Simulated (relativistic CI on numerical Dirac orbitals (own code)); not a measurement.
# Sg IV (Sg³⁺): levels and lines, part 2 of 2

What are the lowest levels and the strongest lines of Sg³⁺? One CI run answers it; runs with one setting changed show what the result hangs on.

Calculated with an in-house relativistic CI code, version 4; Dirac-Coulomb-Breit CI, KLI orbitals optimised for each configuration. The steps go on from the part before.

### Step 5. Without QED terms

Settings, as recorded:

```ini
atom Sg  Z=106  charge=3  electrons=103
nucleus A=269  rms_radius_fm=5.9666
hamiltonian dirac-coulomb  breit=on  qed=off  c_scale=1
orbitals kli  potential=per-configuration
slater_scale 0.85
correlation p86
mixing on
configurations
  [Rn] 5f14 6d3
  [Rn] 5f14 6d2 7s
  [Rn] 5f14 6d2 7p
  [Rn] 5f14 6d 7s 7p
  [Rn] 5f14 6d2 6f
  [Rn] 5f14 6d2 8s
  [Rn] 5f14 6d2 7d
  [Rn] 5f14 6d2 8p
  [Rn] 5f14 6d 6f 7s
  [Rn] 5f14 6d2 9s
  [Rn] 5f14 6d2 8d
  [Rn] 5f14 6d2 7f
  [Rn] 5f14 6d2 9p
  [Rn] 5f14 5g 6d2
  [Xe] 4f14 5d10 5f14 6s2 6p5 6d4
  [Rn] 5f14 6d2 9d
  [Rn] 5f14 6d 7p 8s
  [Xe] 4f14 5d10 5f14 6s2 6p5 6d3 6f
  [Rn] 5f14 5g 6d 6f
  [Rn] 5f14 5g 6d 7p
  [Rn] 5f14 6d 7s2
  [Rn] 5f14 7s2 7p
  [Rn] 5f14 6f 7s2
  [Rn] 5f14 7s2 8s
  [Rn] 5f14 7s2 7d
  [Rn] 5f14 7s2 8p
  [Rn] 5f14 6d 7s 8s
  [Rn] 5f14 7s 7p 8s
  [Rn] 5f14 6f 7s 8s
  [Rn] 5f14 7s 8s2
  [Rn] 5f14 7s 7d 8s
  [Rn] 5f14 7s 8s 8p
  [Rn] 5f14 6d 6f2
  [Rn] 5f14 6f2 7s
  [Rn] 5f14 6f2 7p
  [Rn] 5f14 6f3
  [Rn] 5f14 6f2 8s
  [Rn] 5f14 6f2 7d
  [Rn] 5f14 6f2 8p
  [Rn] 5f14 6d 7p2
  [Rn] 5f14 7s 7p2
  [Rn] 5f14 7p3
  [Rn] 5f14 6f 7p2
  [Rn] 5f14 7p2 8s
  [Rn] 5f14 7p2 7d
  [Rn] 5f14 7p2 8p
  [Rn] 5f14 5g2 6d
  [Rn] 5f14 5g2 7s
  [Rn] 5f14 5g2 7p
  [Rn] 5f14 5g2 6f
  [Rn] 5f14 5g2 8s
  [Rn] 5f14 5g2 7d
  [Rn] 5f14 5g2 8p
  [Rn] 5f14 5g 6d 7s
  [Rn] 5f14 5g 7s2
  [Rn] 5f14 5g 7s 7p
  [Rn] 5f14 5g 6f 7s
  [Rn] 5f14 5g 7s 8s
  [Rn] 5f14 5g 7s 7d
  [Rn] 5f14 5g 7s 8p
  [Rn] 5f14 6d 6f 7p
  [Rn] 5f14 6f 7s 7p
  [Rn] 5f14 6f 7p 8s
  [Rn] 5f14 6f 7p 7d
  [Rn] 5f14 6f 7p 8p
end
```

From the record:

```text
status: converged
levels [i, E_cm, J2, conf, term, w_term, w_jj]:
  - [0, 0, 3, "6p6 6d3", "4F", 0.5487, 0.807]
  - [1, 6199.5285, 3, "6p6 6d2 7s", "4F", 0.7503, 0.8046]
  - [2, 7494.8242, 5, "6p6 6d3", "4F", 0.6026, 0.692]
  - [3, 9043.696, 5, "6p6 6d2 7s", "4F", 0.4949, 0.559]
  - [4, 10985.662, 3, "6p6 6d3", "2P", 0.324, 0.7176]
  - [5, 11750.645, 1, "6p6 6d3", "2P", 0.537, 0.7138]
  - [6, 12255.771, 7, "6p6 6d3", "4F", 0.6488, 0.714]
  - [7, 14123.232, 9, "6p6 6d3", "2G", 0.4197, 0.7955]
  - [8, 16923.52, 7, "6p6 6d2 7s", "4F", 0.9002, 0.9082]
  - [9, 18588.156, 5, "6p6 6d2 7s", "4F", 0.3083, 0.6252]
  - [10, 19142.244, 3, "6p6 6d 7s2", "2D", 0.3348, 0.3348]
  - [11, 19924.558, 1, "6p6 6d2 7s", "4P", 0.7689, 0.612]
  - [12, 20586.731, 7, "6p6 6d3", "2G", 0.5724, 0.7521]
  - [13, 22589.136, 1, "6p6 6d3", "4P", 0.6279, 0.6656]
  - [14, 22928.486, 9, "6p6 6d2 7s", "4F", 0.5311, 0.3987]
  - [15, 23438.291, 9, "6p6 6d3", "2H", 0.4474, 0.4862]
  - "... 384 more rows left out ..."
n_levels_all: 4367
total_energy [Ha]: -40665.788939
configurations [conf, odd, states, E_av_cm, breit_Ha, qed_Ha, corr_Ha]:
  - ["6p6 6d3", 0, 120, 28920.2, 64.05, 46.12, -7.777]
  - ["6p6 6d2 7s", 0, 90, 29886.4, 64.05, 46.13, -7.767]
  - ["6p6 6d2 7p", 1, 270, 106013, 64.05, 46.12, -7.759]
  - ["6p6 6d 7s 7p", 1, 120, 111323, 64.05, 46.13, -7.752]
  - ["6p6 6d2 6f", 1, 630, 190209, 64.05, 46.12, -7.753]
  - ["6p6 6d2 8s", 0, 90, 169057, 64.05, 46.13, -7.753]
  - ["6p6 6d2 7d", 0, 450, 177716, 64.05, 46.12, -7.753]
  - ["6p6 6d2 8p", 1, 270, 196565, 64.05, 46.12, -7.749]
  - ["6p6 6d 6f 7s", 1, 280, 202360, 64.05, 46.13, -7.744]
  - ["6p6 6d2 9s", 0, 90, 222671, 64.05, 46.12, -7.745]
  - ["6p6 6d2 8d", 0, 450, 227523, 64.05, 46.12, -7.746]
  - ["6p6 6d2 7f", 1, 630, 232091, 64.05, 46.12, -7.747]
  - ["6p6 6d2 9p", 1, 270, 235893, 64.05, 46.12, -7.745]
  - ["6p6 6d2 5g", 0, 810, 235812, 64.05, 46.12, -7.734]
  - "... 51 more rows left out ..."
ionisation_energy [eV]: 35.0794
```

Wall time 15 s (1 thread of Intel Xeon Platinum 8375C at 2.90GHz (Ice Lake), shared host).

How the levels moved (cm⁻¹, from the main run's lowest level):

| level | main run | shift |
| --- | --- | --- |
| 6d2 7s 4F3/2 | 6545.8 | -346.3 |
| 6d3 4F5/2 | 7569.1 | -74.2 |
| 6d2 7s 4F5/2 | 9330.3 | -286.6 |
| 6d3 [6d3/2^2 6d5/2] J=3/2 | 11049.5 | -63.8 |
| 6d3 2P1/2 | 11822.5 | -71.8 |
| 6d3 4F7/2 | 12241.2 | +14.5 |
| 6d3 [6d3/2^2 6d5/2] J=9/2 | 14113.1 | +10.1 |
| 6d2 7s 4F7/2 | 17331.6 | -408.1 |
| 6d2 7s [6d3/2 6d5/2 7s] J=5/2 | 18923.7 | -335.6 |
| 6d 7s2 2D3/2 + 6d3 4P | 19544.7 | -402.5 |
| 6d2 7s 4P1/2 | 20269 | -344.6 |
| 6d3 2G7/2 | 20633 | -46.4 |

### Step 6. The first configuration alone

Settings, as recorded:

```ini
atom Sg  Z=106  charge=3  electrons=103
nucleus A=269  rms_radius_fm=5.9666
hamiltonian dirac-coulomb  breit=on  qed=on  c_scale=1
orbitals kli  potential=per-configuration
slater_scale 0.85
correlation p86
mixing on
configurations
  [Rn] 5f14 6d3
end
```

From the record:

```text
status: converged
levels [i, E_cm, J2, conf, term, w_term, w_jj]:
  - [0, 0, 3, "6d3", "4F", 0.7685, 0.7955]
  - [1, 6558.1478, 5, "6d3", "4F", 0.9306, 0.9289]
  - [2, 11135.185, 7, "6d3", "4F", 0.7589, 0.6635]
  - [3, 12645.074, 3, "6d3", "4P", 0.4592, 0.8427]
  - [4, 13421.352, 9, "6d3", "4F", 0.3981, 0.8163]
  - [5, 14791.859, 1, "6d3", "4P", 0.694, 0.9727]
  - [6, 20804.804, 7, "6d3", "2G", 0.7327, 0.7613]
  - [7, 21856.761, 9, "6d3", "2H", 0.5332, 0.7018]
  - [8, 22406.567, 5, "6d3", "4P", 0.8596, 0.5389]
  - [9, 25303.47, 3, "6d3", "2D", 0.451, 0.9558]
  - [10, 26780.851, 1, "6d3", "2P", 0.694, 0.9727]
  - [11, 28316.666, 11, "6d3", "2H", 1, 1]
  - "... 7 more rows left out ..."
n_levels_all: 19
total_energy [Ha]: -40619.648034
configurations [conf, odd, states, E_av_cm, breit_Ha, qed_Ha, corr_Ha]:
  - ["6d3", 0, 120, 25257.3, 64.05, 46.12, -7.777]
```

Run time: 0.19 s. Hardware: 1 thread of Intel Xeon Platinum 8375C at 2.90GHz (Ice Lake), shared host.

How the levels moved (cm⁻¹, from the main run's lowest level): (levels that can't be paired are left out)

| level | main run | shift |
| --- | --- | --- |
| 6d3 4F5/2 | 7569.1 | -1010.9 |
| 6d3 4F7/2 | 12241.2 | -1106.0 |

### Step 7. The runs side by side

What follows sums up all 2 parts.

| run | time | mean size of shift, levels followed (cm⁻¹) | lowest level | ionisation energy (eV) |
| --- | --- | --- | --- | --- |
| main run | 16 s | 0 | 6d3 [6d3/2^3] J=3/2 | 35.088 |
| correlation estimate lda-sx | 16 s | 23.9 | 6d3 [6d3/2^3] J=3/2 | 35.342 |
| Slater integrals scaled by 1 | 16 s | 478 | 6d3 [6d3/2^3] J=3/2 | 35.178 |
| without QED terms | 15 s | 200 | 6d3 [6d3/2^3] J=3/2 | 35.079 |
| the first configuration alone | 0.19 s | 1058 | 6d3 4F3/2 | - |

The semi-empirical ionisation energy (NIST) is 35.5 eV.

### Step 8. Summary of results

```
                                                                         quantity                                         value
                                                                     lowest level                           6d3 [6d3/2^3] J=3/2
                                                                 first excitation                     6d2 7s 4F3/2, 6545.8 cm⁻¹
                                                 lowest level of the other parity     6d2 7p [6d3/2^2 7p1/2] J=5/2°, 59663 cm⁻¹
                                                              levels in the model                                          4367
fastest E1 line (by rate) to the lowest level among the lowest 400 of 4367 levels  58.06 nm, from 6d2 6f [6d3/2^2 6f5/2] J=5/2°
                                                                ionisation energy                                     35.088 eV
                                         ionisation energy, semi-empirical (NIST)                                       35.5 eV
```

**Reading.** The lowest level is 6d3 [6d3/2^3] J=3/2, 56 % pure in LS and 81 % in jj coupling; over the low levels the means are 57 and 72 %, so jj coupling describes them better. The ionisation energy agrees with the semi-empirical value within its uncertainty of 0.5 eV. The largest mover is «the first configuration alone» (1058 cm⁻¹ on average). In a near-neutral ion this small CI can misplace whole configurations by 10,000 cm⁻¹ or more, above all where the count of f electrons changes. Lifetimes count radiative decay inside the model alone.
